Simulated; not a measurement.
# C (011): a search for reconstruction, part 3 of 3

This session takes C and sets out to test whether the (011) surface reconstructs in a wider cell.

DFT PBEsol, scalar-relativistic, plane waves, PAW. The steps go on from the part before.

**6. Upper atoms moved at random, then relaxed**

Random moves of the top atoms let the surface leave its symmetric shape.

The input, input.yaml:

```yaml
crystal:
  lattice:
    - [2.4588524194, 0.0, 0.0]
    - [0.0, 8.5229584556, 0.0]
    - [0.0, 0.0, 22.9926195209]
  atoms:
    - { symbol: C, position: [0.5, 0.166464612, 0.3261916283] }
    - { symbol: C, position: [0.5, 0.666464612, 0.3261916283] }
    - { symbol: C, position: [0.0, 0.208064144, 0.3529226145] }
    - { symbol: C, position: [0.0, 0.708064144, 0.3529226145] }
    - { symbol: C, position: [0.0, 0.2913075307, 0.4064130676] }
    - { symbol: C, position: [0.0, 0.7913075307, 0.4064130676] }
    - { symbol: C, position: [0.5, 0.3329070627, 0.4331440538] }
    - { symbol: C, position: [0.5, 0.8329070627, 0.4331440538] }
    - { symbol: C, position: [0.4877671963, 0.4244239899, 0.4854279398] }
    - { symbol: C, position: [0.4863955943, 0.9197906522, 0.4858182231] }
    - { symbol: C, position: [0.0246832966, 0.4694449429, 0.5117438335] }
    - { symbol: C, position: [-0.0072747312, 0.9602158549, 0.5105894875] }
    - { symbol: C, position: [-0.013254457, 0.5605380852, 0.5640077136] }
    - { symbol: C, position: [0.0460149921, 0.0596667646, 0.5656577349] }
    - { symbol: C, position: [0.5698466313, 0.6146328519, 0.5819081007] }
    - { symbol: C, position: [0.3795602635, 0.1452912289, 0.5659238381] }
    - { symbol: C, position: [0.5456369893, 0.7534691761, 0.6497489091] }
    - { symbol: C, position: [0.5206384142, 0.1831825756, 0.6445223158] }
    - { symbol: C, position: [0.0678683844, 0.7869608604, 0.6663961621] }
    - { symbol: C, position: [0.017611217, 0.2466304047, 0.679217227] }
basis:
  ecutwfc: 420
kpoints:
  mp_grid: { grid: [11, 3, 1] }
hamiltonian:
  xc: pbesol
scf:
  occupations: { method: gaussian, width: 0.05 }
output:
  forces: true
  eigenvalues: true
  write_density: true
  write_potential: true
  elf: true
  volumetric_format: npy
relax:
  adjacent_minimum: "off"
  f_tol: 0.02
  max_steps: 90
  constraints: [{ sites: [0, 1, 2, 3, 4, 5, 6, 7] }]
efield:
  axis: 3
  dipole_correction: true
  ramp_width: 0.04
```

Started as:

```sh
$ dft run input.yaml --threads 2 --pin off --max-ram 5120MiB --backend cpu --events-out ev --progress --plain --runs-dir out
```

What it wrote:

```text
Warning: RAYON_NUM_THREADS=2 ignored (pool sized by the plan → 2); use --threads N
Engine: dft, x86_64-unknown-linux-gnu
Pseudopotentials: kind: paw
Pseudopotential: C, paw, valence charge 4, recommended cutoff 420 eV (normal), C.paw
Functional definition: PBEsol
  exchange = pbesol_x
  correlation = pbesol_c
Crystal: 20 atoms, lattice volume = 481.849 Å³
Basis set: ecut = 420 eV, 9341 PW (Γ), exchange–correlation on 36×120×320 points (8 copies of the dense FFT grid, shifted against one another)
Bands: 60, of which v1, the nominal top of the filled ones, is band 40 counted from 1 (39 counted from 0)
Symmetry: 1 space group operations
Space group: P1 (ITA 1), of the structure as read, at distance tolerance 7.8e-5 Å
k-points: 17 of 33 (time reversal used)
Non-local potential: C, projectors of the file, l = 0: 2, l = 1: 2, l = 2: 1
PAW form: soft (Blöchl's): semilocal exchange-correlation on the pseudo side does not see the compensation charge
PAW frozen core: C, regenerated for the run's functional, and the local potential with it (the file was generated under x = pbe(κ = 0.804, μ = 0.2195149727645171), c = pbe(β = 0.06672455060314922))
PAW one-centre angular grid: C, 110 points (default); XC on 64 Gauss nodes
Initial density: superposition of atomic densities (neutral atoms: chi_scale 0, normalization atom), corrected by the library's trained network
Initial wavefunctions: pseudopotential atomic-orbital guess
Functional: x = pbesol(κ = 0.804, μ = 0.12345679012345678), c = pbesol(β = 0.046)
SCF iter   1: F=—  HF=-4908.527865 eV  |F-HF|=—  |Δ(HF+E_count)|=         —  Δρ=2.14e-2  dr2=8.73e0  ethr=1.77e-3  p=0.052 e·Å  D=1.96e-2 V/Å  ΔV_dip=-0.45 eV  dr2_dipole=2.69e0  V_vac-E_F(+/−)=6.75/7.20 eV  ⟨swp⟩=9.3  Hψ=6026  notcnv=0  defer=179
efield: sawtooth ramp at fractional position 0.9827 (placed from the atoms, in the widest stretch of the axis that holds none; the zero of the levels goes with the place), width 0.0400; the density the first Hamiltonian is built on has a dipole p = 0.052 e·Å; the dipole correction subtracts the counter field D = 1.96e-2 V/Å, which shifts the + side's vacuum level by -0.45 eV against the − side's; the planar-averaged density in the ramp window peaks in size at 5.9e-5 e/Å³
preconditioner: auto → LDOS  [metal: Δε(μ)=0.025 eV  Ē_g=13.201 eV  σ=0.050 eV  W_gap=0.28  n_scr=62 (ndim 8)  ℏωp=15.1 eV  f_vac=0.541  D(μ)=14.85/eV (n_scr^D=90)  β→1.0]
SCF iter   2: F=—  HF=-4908.390472 eV  |F-HF|=—  |Δ(HF+E_count)|=   1.37e-1  Δρ=1.89e-2  dr2=5.97e0  ethr=1.77e-3  p=0.042 e·Å  D=1.59e-2 V/Å  ΔV_dip=-0.37 eV  dr2_dipole=2.38e-1  V_vac-E_F(+/−)=6.53/6.89 eV  ⟨swp⟩=2.8  Hψ=1799  notcnv=0  defer=238
SCF iter   3: F=—  HF=-4908.173957 eV  |F-HF|=—  |Δ(HF+E_count)|=   2.17e-1  Δρ=1.11e-2  dr2=3.48e0  ethr=1.77e-3  p=0.027 e·Å  D=1.03e-2 V/Å  ΔV_dip=-0.24 eV  dr2_dipole=1.50e0  V_vac-E_F(+/−)=6.55/6.79 eV  ⟨swp⟩=2.5  Hψ=1277  notcnv=0  defer=228
SCF iter   4: F=—  HF=-4908.132868 eV  |F-HF|=—  |Δ(HF+E_count)|=   4.11e-2  Δρ=5.48e-3  dr2=5.46e-1  ethr=1.77e-3  p=0.027 e·Å  D=1.02e-2 V/Å  ΔV_dip=-0.23 eV  dr2_dipole=1.56e-1  V_vac-E_F(+/−)=6.43/6.66 eV  ⟨swp⟩=1.3  Hψ=1044  notcnv=0  defer=218
SCF iter   5: F=—  HF=-4908.128258 eV  |F-HF|=—  |Δ(HF+E_count)|=   4.61e-3  Δρ=3.83e-3  dr2=3.31e-1  ethr=6.82e-4  p=0.017 e·Å  D=6.25e-3 V/Å  ΔV_dip=-0.14 eV  dr2_dipole=1.36e-1  V_vac-E_F(+/−)=6.44/6.59 eV  ⟨swp⟩=1.0  Hψ=816  notcnv=0  defer=226
SCF iter   6: F=—  HF=-4908.130303 eV  |F-HF|=—  |Δ(HF+E_count)|=   2.04e-3  Δρ=3.78e-3  dr2=1.79e-1  ethr=4.14e-4  p=-0.007 e·Å  D=-2.75e-3 V/Å  ΔV_dip=0.06 eV  dr2_dipole=3.98e-2  V_vac-E_F(+/−)=6.48/6.42 eV  ⟨swp⟩=1.0  Hψ=794  notcnv=0  defer=226
SCF iter   7: F=—  HF=-4908.130013 eV  |F-HF|=—  |Δ(HF+E_count)|=   2.90e-4  Δρ=2.71e-3  dr2=1.82e-1  ethr=2.24e-4  p=-0.022 e·Å  D=-8.29e-3 V/Å  ΔV_dip=0.19 eV  dr2_dipole=8.53e-2  V_vac-E_F(+/−)=6.49/6.30 eV  ⟨swp⟩=1.4  Hψ=930  notcnv=0  defer=209
SCF iter   8: F=—  HF=-4908.127138 eV  |F-HF|=—  |Δ(HF+E_count)|=   2.88e-3  Δρ=1.47e-3  dr2=4.18e-2  ethr=2.24e-4  p=-0.028 e·Å  D=-1.03e-2 V/Å  ΔV_dip=0.24 eV  dr2_dipole=1.91e-2  V_vac-E_F(+/−)=6.49/6.25 eV  ⟨swp⟩=1.0  Hψ=811  notcnv=0  defer=209
SCF iter   9: F=—  HF=-4908.125663 eV  |F-HF|=—  |Δ(HF+E_count)|=   1.47e-3  Δρ=1.26e-3  dr2=4.10e-2  ethr=5.23e-5  p=-0.025 e·Å  D=-9.26e-3 V/Å  ΔV_dip=0.21 eV  dr2_dipole=1.98e-2  V_vac-E_F(+/−)=6.48/6.27 eV  ⟨swp⟩=1.0  Hψ=855  notcnv=0  defer=209
SCF iter  10: F=—  HF=-4908.124744 eV  |F-HF|=—  |Δ(HF+E_count)|=   9.20e-4  Δρ=6.54e-4  dr2=5.33e-3  ethr=5.12e-5  p=-0.021 e·Å  D=-8.01e-3 V/Å  ΔV_dip=0.18 eV  dr2_dipole=1.97e-5  V_vac-E_F(+/−)=6.48/6.29 eV  ⟨swp⟩=1.0  Hψ=834  notcnv=0  defer=209
SCF iter  11: F=—  HF=-4908.124510 eV  |F-HF|=—  |Δ(HF+E_count)|=   2.33e-4  Δρ=3.60e-4  dr2=1.73e-3  ethr=6.66e-6  p=-0.017 e·Å  D=-6.25e-3 V/Å  ΔV_dip=0.14 eV  dr2_dipole=2.18e-5  V_vac-E_F(+/−)=6.47/6.33 eV  ⟨swp⟩=2.1  Hψ=1077  notcnv=0  defer=209
SCF iter  12: F=—  HF=-4908.124576 eV  |F-HF|=—  |Δ(HF+E_count)|=   6.60e-5  Δρ=1.68e-4  dr2=6.14e-4  ethr=2.16e-6  p=-0.013 e·Å  D=-4.76e-3 V/Å  ΔV_dip=0.11 eV  dr2_dipole=2.56e-4  V_vac-E_F(+/−)=6.47/6.36 eV  ⟨swp⟩=2.4  Hψ=1220  notcnv=0  defer=209
SCF iter  13: F=—  HF=-4908.124590 eV  |F-HF|=—  |Δ(HF+E_count)|=   1.38e-5  Δρ=9.34e-5  dr2=1.42e-4  ethr=7.67e-7  p=-0.012 e·Å  D=-4.33e-3 V/Å  ΔV_dip=0.10 eV  dr2_dipole=2.90e-5  V_vac-E_F(+/−)=6.47/6.37 eV  ⟨swp⟩=1.2  Hψ=834  notcnv=0  defer=209
SCF iter  14: F=—  HF=-4908.124590 eV  |F-HF|=—  |Δ(HF+E_count)|=   4.25e-7  Δρ=6.85e-5  dr2=6.50e-5  ethr=1.77e-7  p=-0.012 e·Å  D=-4.32e-3 V/Å  ΔV_dip=0.10 eV  dr2_dipole=1.04e-5  V_vac-E_F(+/−)=6.47/6.37 eV  ⟨swp⟩=1.2  Hψ=838  notcnv=0  defer=209
SCF iter  15: F=—  HF=-4908.124586 eV  |F-HF|=—  |Δ(HF+E_count)|=   3.80e-6  Δρ=4.47e-5  dr2=1.82e-5  ethr=8.13e-8  p=-0.012 e·Å  D=-4.36e-3 V/Å  ΔV_dip=0.10 eV  dr2_dipole=5.97e-9  V_vac-E_F(+/−)=6.47/6.37 eV  ⟨swp⟩=1.5  Hψ=917  notcnv=0  defer=209
SCF iter  16: F=-4908.124583 eV  HF=-4908.124589 eV  |F-HF|=5.98e-6  |Δ(HF+E_count)|=   2.61e-6  Δρ=2.42e-5  dr2=8.79e-6  ethr=1.25e-8  p=-0.012 e·Å  D=-4.48e-3 V/Å  ΔV_dip=0.10 eV  dr2_dipole=2.81e-6  V_vac-E_F(+/−)=6.47/6.37 eV  ⟨swp⟩=32.8  Hψ=11509  notcnv=0
SCF 1 converged in 16 iterations: F = -4908.124583 eV  dr2 = 8.79e-6
relax step   1: F+E_penalty+E_count = -4908.12458266 eV  Δ(F+E_penalty+E_count) = +0.000e0 eV  max|allowed force component| = 2.223e1 eV/Å  Δτ_max = 0.0000 Å  (16 SCF iters, dr2 threshold 1.00e-5 eV, accepted)
[... from here on, the SCF cycles and remarks between the steps are left out ...]
relax step   2: F+E_penalty+E_count = -4915.12015849 eV  Δ(F+E_penalty+E_count) = -6.996e0 eV  max|allowed force component| = 7.241e0 eV/Å  Δτ_max = 0.1947 Å  (12 SCF iters, dr2 threshold 1.00e-4 eV, accepted)
relax step   3: F+E_penalty+E_count = -4918.21743953 eV  Δ(F+E_penalty+E_count) = -3.097e0 eV  max|allowed force component| = 3.503e0 eV/Å  Δτ_max = 0.1967 Å  (12 SCF iters, dr2 threshold 1.00e-4 eV, accepted)
relax step   4: F+E_penalty+E_count = -4919.48813027 eV  Δ(F+E_penalty+E_count) = -1.271e0 eV  max|allowed force component| = 2.214e0 eV/Å  Δτ_max = 0.1948 Å  (9 SCF iters, dr2 threshold 1.00e-4 eV, accepted)
relax step   5: F+E_penalty+E_count = -4919.89779030 eV  Δ(F+E_penalty+E_count) = -4.097e-1 eV  max|allowed force component| = 1.031e0 eV/Å  Δτ_max = 0.2000 Å  (9 SCF iters, dr2 threshold 1.00e-4 eV, accepted)
relax step   6: F+E_penalty+E_count = -4919.97027039 eV  Δ(F+E_penalty+E_count) = -7.248e-2 eV  max|allowed force component| = 9.613e-2 eV/Å  Δτ_max = 0.0950 Å  (8 SCF iters, dr2 threshold 1.00e-4 eV, accepted)
relax step   7: F+E_penalty+E_count = -4919.97254565 eV  Δ(F+E_penalty+E_count) = -2.275e-3 eV  max|allowed force component| = 1.731e-1 eV/Å  Δτ_max = 0.1067 Å  (12 SCF iters, dr2 threshold 5.78e-7 eV, accepted)
relax step   8: F+E_penalty+E_count = -4919.98049526 eV  Δ(F+E_penalty+E_count) = -7.950e-3 eV  max|allowed force component| = 2.743e-2 eV/Å  Δτ_max = 0.0799 Å  (9 SCF iters, dr2 threshold 1.87e-6 eV, accepted)
relax step   9: F+E_penalty+E_count = -4919.98128949 eV  Δ(F+E_penalty+E_count) = -7.942e-4 eV  max|allowed force component| = 7.753e-3 eV/Å  Δτ_max = 0.0495 Å  (10 SCF iters, accepted)
relax step  10: F+E_penalty+E_count = -4919.98166554 eV  Δ(F+E_penalty+E_count) = -3.761e-4 eV  max|allowed force component| = 1.301e-2 eV/Å  Δτ_max = 0.0618 Å  (11 SCF iters, accepted)
WARN: The output density's exchange-correlation potential varies sharply where the density is thin. Do not read a vacuum level from v_tot or v_xc, or from such a field of the output density. On a cell that repeats whose density bears no net charge and no dipole along the vacuum's axis use v_es (v_loc + v_h of the components); under efield.dipole_correction with no amplitude use v_es + v_field, which holds any external_charges[].barrier, or the levels of the report's work_function block, which leave it out; under a non-zero efield.amplitude the vacuum is tilted and has no level; on a cell that repeats and bears such a dipole with no correction it is tilted too, and efield.dipole_correction with no amplitude gives each side of its ramp a level where efield: is served; in a cell that repeats whose density bears a net charge (total_charge, or a fill off its count) it is curved and has none; of a slab under crystal.periodic whose density bears no net charge use v_es, which has a level on each side, short of where the two are joined; of another it falls or rises all the way out and has none; of a slab beside external_charges read slab_vacuum_level instead, which it has where they leave it neutral. The grid or the basis barely resolves most such structure, and the values can differ between equally converged runs; as a rule a tighter scf.convergence.dr2_threshold does not remove it. Where the density itself ripples (under the LDA too) a higher basis.ecutwfc lessens it. The files hold the spikes' plane waves up to the density's cutoff. Files: v_tot_of_output_density and the like, and their columns of v_z.tsv (output.write_potential); v_xc_of_output_density and the like, and their columns of v_comp_z.tsv (output.write_potential_components). Measured: with its Gaussian average of σ = 0.25 Å subtracted twice, the exchange-correlation potential is over 0.1 eV at 204 of the grid points where the equally averaged density (valence and model cores) is under 1e-3 e/Å³, and 0.193 eV at the most among them, at an averaged density of 8.2e-4 e/Å³. The input density's (outcome.potential() and, of a run that writes arrays, v_tot and v_xc) is over 0.1 eV, so measured, at 267 points of its own thin density, 0.192 eV at the most. See output.write_potential in the manual, Limitations
SCF converged after 11 iterations
Free energy (F): -4919.981666 eV
Harris-Foulkes:  -4919.981665 eV  (|F-HF|=5.96e-8)
Internal energy: -4919.957130 eV  (E = F + TS)
E sigma→0 (E₀):  -4919.969398 eV
Entropy (-TS):   -0.024536 eV (-1.227 meV/atom)
Fermi energy:    -1.385909 eV
Dipole field:    D = 0.025194 V/Å  (p = 0.067088 e·Å, saw-weighted, corrected)
Work function:   Φ+ = 5.8144 eV   Φ− = 6.3937 eV
Levels:          The Fermi level and band energies are counted from a zero that moves with the ramp; work functions are not
--- Per-component energies (eV) ---
  E_band       = -793.802032
  E_kinetic    = 1792.612874
  E_local      = -43152.957249  (includes V_loc(G=0)·N_el)
  E_nonlocal   = 551.363645
  E_hartree    = 20660.297904
  E_xc         = -942.609463
  E_vxc        = -1170.499429  (∫ρ·V_xc dr)
  E_paw        = -1906.676008  (= ΣΔE_a)
  E_vpaw       = -135.185322  (= ΣTr[D̂ρ^β])
  E_aug_tail   = 0.000155  (compensation charges beyond the density's cutoff)
  E_efield     = 0.000845  (sawtooth field / dipole correction)
  E_vefield    = 0.282704  (∫n·V_field dr)
  E_ewald      = 18077.588157
  E_core_change = 0.422010  (= ΣΔE_core)
  E_smearing   = -0.024536  (= −TS)
  E_closure    = -0.000000  (closes the sum)
  Σ components = -4919.981666   (vs F -4919.981666, Δ=0.00e0)
--- Forces (eV/Å), atoms counted from 1 ---
  atom   1  C      0.00000706     0.97117168     1.81697712
  atom   2  C      0.00000477     0.97123653     1.81733574
  atom   3  C      0.00001096    -1.47679576    -2.61711966
  atom   4  C      0.00002725    -1.47686675    -2.61769693
  atom   5  C     -0.00000193     0.50766319     1.00291469
  atom   6  C     -0.00002964     0.50835623     1.00259686
  atom   7  C      0.00023630    -0.00158982    -0.20098421
  atom   8  C      0.00032571    -0.00289429    -0.20301439
  atom   9  C     -0.00125062     0.00133164    -0.00069564
  atom  10  C      0.00053243    -0.00054337     0.00062757
  atom  11  C      0.00126904     0.00018182     0.00195240
  atom  12  C     -0.00125741     0.00205059     0.00215456
  atom  13  C     -0.00112373    -0.00287359    -0.00064494
  atom  14  C      0.00109045    -0.00275042    -0.00475626
  atom  15  C      0.00185695     0.00948238     0.00544212
  atom  16  C     -0.00142194     0.01049185     0.01022889
  atom  17  C     -0.00111767    -0.01300552    -0.00811646
  atom  18  C      0.00140635    -0.00641764    -0.00661464
  atom  19  C      0.00010406     0.00301295     0.00078316
  atom  20  C     -0.00066857    -0.00122940    -0.00134771
  max |Σ_I F_I| component: 2.23e-5 eV/Å
--- Band table (eV; the first three rows and the last of 17) ---
  k-point 0: bands = ["-20.7251", "-20.5668", "-19.9831", "-19.9156", "-18.8894", "-18.8636", "-17.4868", "-17.3982", "-15.9477", "-15.8413", "-13.0591", "-12.9944", "-10.6483", "-10.6318", "-9.3359", "-8.2564", "-8.1642", "-8.0950", "-8.0820", "-7.7080", "-7.6819", "-7.6799", "-7.1169", "-7.1074", "-6.8881", "-6.7718", "-6.3029", "-6.2984", "-5.7329", "-5.6720", "-5.6517", "-5.3614", "-5.3485", "-5.1133", "-4.5381", "-4.5052", "-4.4937", "-3.7487", "-1.4218", "-1.3262", "-1.2636", "-1.1497", "0.9939", "1.8418", "2.9536", "3.3304", "3.6803", "4.0587", "4.4514", "4.9843", "5.0727", "5.2364", "5.5677", "5.7011", "6.0890", "6.1331", "6.2006", "6.3505", "6.4293", "6.4969"]
[... 3 lines left out ...]
--- Relaxed structure (10 steps of the walk, 10 accepted, 0 SCFs on fresh bases) ---
  F+E_penalty+E_count = -4919.98166554 eV   max|allowed force component| = 1.301e-2 eV/Å
  atoms:
    - { symbol: C, position: [0.5, 0.16646461200000004, 0.32619162830000004] }
    - { symbol: C, position: [0.5, 0.6664646120000001, 0.32619162830000004] }
    - { symbol: C, position: [0.0, 0.20806414400000003, 0.3529226145] }
    - { symbol: C, position: [0.0, 0.7080641440000001, 0.3529226145] }
    - { symbol: C, position: [0.0, 0.29130753070000004, 0.40641306760000007] }
    - { symbol: C, position: [0.0, 0.7913075307000002, 0.40641306760000007] }
    - { symbol: C, position: [0.5, 0.33290706270000003, 0.4331440538] }
    - { symbol: C, position: [0.5, 0.8329070627000001, 0.4331440538] }
    - { symbol: C, position: [0.5000096544025563, 0.4212007032066736, 0.4858587888772814] }
    - { symbol: C, position: [0.5000144761261639, 0.921143976231391, 0.4858690510580673] }
    - { symbol: C, position: [-1.185570686463524e-7, 0.4664214429141213, 0.5115651796574336] }
    - { symbol: C, position: [2.2738694871043234e-5, 0.9662850510965971, 0.5115919393524324] }
    - { symbol: C, position: [6.459384491348758e-6, 0.5608265904479217, 0.5629895588473769] }
    - { symbol: C, position: [7.479230904567191e-6, 0.06049194266654194, 0.5630662611388279] }
    - { symbol: C, position: [0.4999969706534875, 0.608177249110741, 0.5876434940613242] }
    - { symbol: C, position: [0.500015235509856, 0.1077209041088123, 0.5877454441256886] }
    - { symbol: C, position: [0.5000515849279887, 0.7103392922509496, 0.6390956320448677] }
    - { symbol: C, position: [0.4999751917634794, 0.20953633883893358, 0.6392907454631424] }
    - { symbol: C, position: [4.8381298301730596e-5, 0.7547700867237025, 0.6602574160700947] }
    - { symbol: C, position: [-1.7144763734263678e-5, 0.2538363725840014, 0.6604935502384127] }
```

Run time: 6.6 min. Hardware: 2 threads of Intel Xeon Platinum 8488C (Sapphire Rapids), shared host; peak memory 0.92 GiB.

The steps of the relaxation:

```csv
step,E - E(step 1) (eV/cell),largest force component (eV/Å)
1,0.0000,22.2282
2,-6.9956,7.2405
3,-10.0929,3.5028
4,-11.3635,2.2144
5,-11.7732,1.0307
6,-11.8457,0.0961
7,-11.8480,0.1731
8,-11.8559,0.0274
9,-11.8567,0.0078
10,-11.8571,0.0130
```

Step 1 is the start.

From the log: work function 5.81 eV (top face), 6.39 eV (bottom face); dipole along +c 0.067 e·Å per cell.

Density in a lattice plane of the grid's cell (edges 8.52 and 22.99 Å, at 0.000 of the third edge), which holds C.

Values in e/Å³, 12 rows by 6 columns:
```
0.00 0.00 0.00 0.00 0.00 0.00
0.00 0.00 0.00 0.00 0.00 0.00
0.00 0.00 0.00 0.00 0.00 0.00
0.01 0.55 0.80 0.01 0.55 0.80
0.69 0.31 0.02 0.69 0.32 0.02
1.40 0.03 0.18 1.39 0.03 0.18
0.02 0.19 1.50 0.02 0.20 1.50
0.02 1.13 0.14 0.02 1.13 0.14
0.00 0.00 0.00 0.00 0.00 0.00
0.00 0.00 0.00 0.00 0.00 0.00
0.00 0.00 0.00 0.00 0.00 0.00
0.00 0.00 0.00 0.00 0.00 0.00
```
Columns run along the first of these edges and rows up along the second, over one cell in 6 and 12 even steps from the bottom left corner. Atoms in the plane (fractional): C at (0.21, 0.35), C at (0.71, 0.35), C at (0.29, 0.41), C at (0.79, 0.41), C at (0.47, 0.51), C at (0.97, 0.51), C at (0.56, 0.56), C at (0.06, 0.56), C at (0.75, 0.66), C at (0.25, 0.66).

ELF in the same plane.

Ten even steps from ' ' (0.00) to '@' (0.89):
```
                
                
                
                
    --::    --::
  ::@@@@  ::@@@@
  ::..##  ::..##
**::    **::    
@@**  ==@@**  ==
----  ++----  ++
    ==      ==  
  ==++##  ==++##
  **----  **----
    ::      ::  
                
                
                
                
                
                
```
Columns run along the first of these edges and rows up along the second, over one cell in 8 and 20 even steps from the bottom left corner. Atoms in the plane (fractional): C at (0.21, 0.35), C at (0.71, 0.35), C at (0.29, 0.41), C at (0.79, 0.41), C at (0.47, 0.51), C at (0.97, 0.51), C at (0.56, 0.56), C at (0.06, 0.56), C at (0.75, 0.66), C at (0.25, 0.66).

Both are smooth fields of the valence electrons: close to the nuclei they are not physical.

Maxima of ELF outside the ion cores: 0.95 beside C, off the lines to its neighbours, 1.0 Å from C; 0.94 on the C–C line, 0.7 Å from C.

**7. The ends compared**

```tsv
start	energy from the symmetric end (eV/cell)	per area of the upper face (J/m²)	work function, top (eV)	gap
symmetric	0.000	0.000	5.82	none (metal or semimetal)
shaken 1	0.000	0.000	5.82	none (metal or semimetal)
shaken 2	0.000	0.000	5.81	none (metal or semimetal)
```

**8. What came out**

What follows sums up all 3 parts.

```
                            quantity          value
lowest end against the symmetric one  0.000 eV/cell
```

**Reading.** The 2 shaken starts that finished end within 0.000 eV of the symmetric one: no reconstruction was found in this cell. A reconstruction of another period cannot show in this cell.
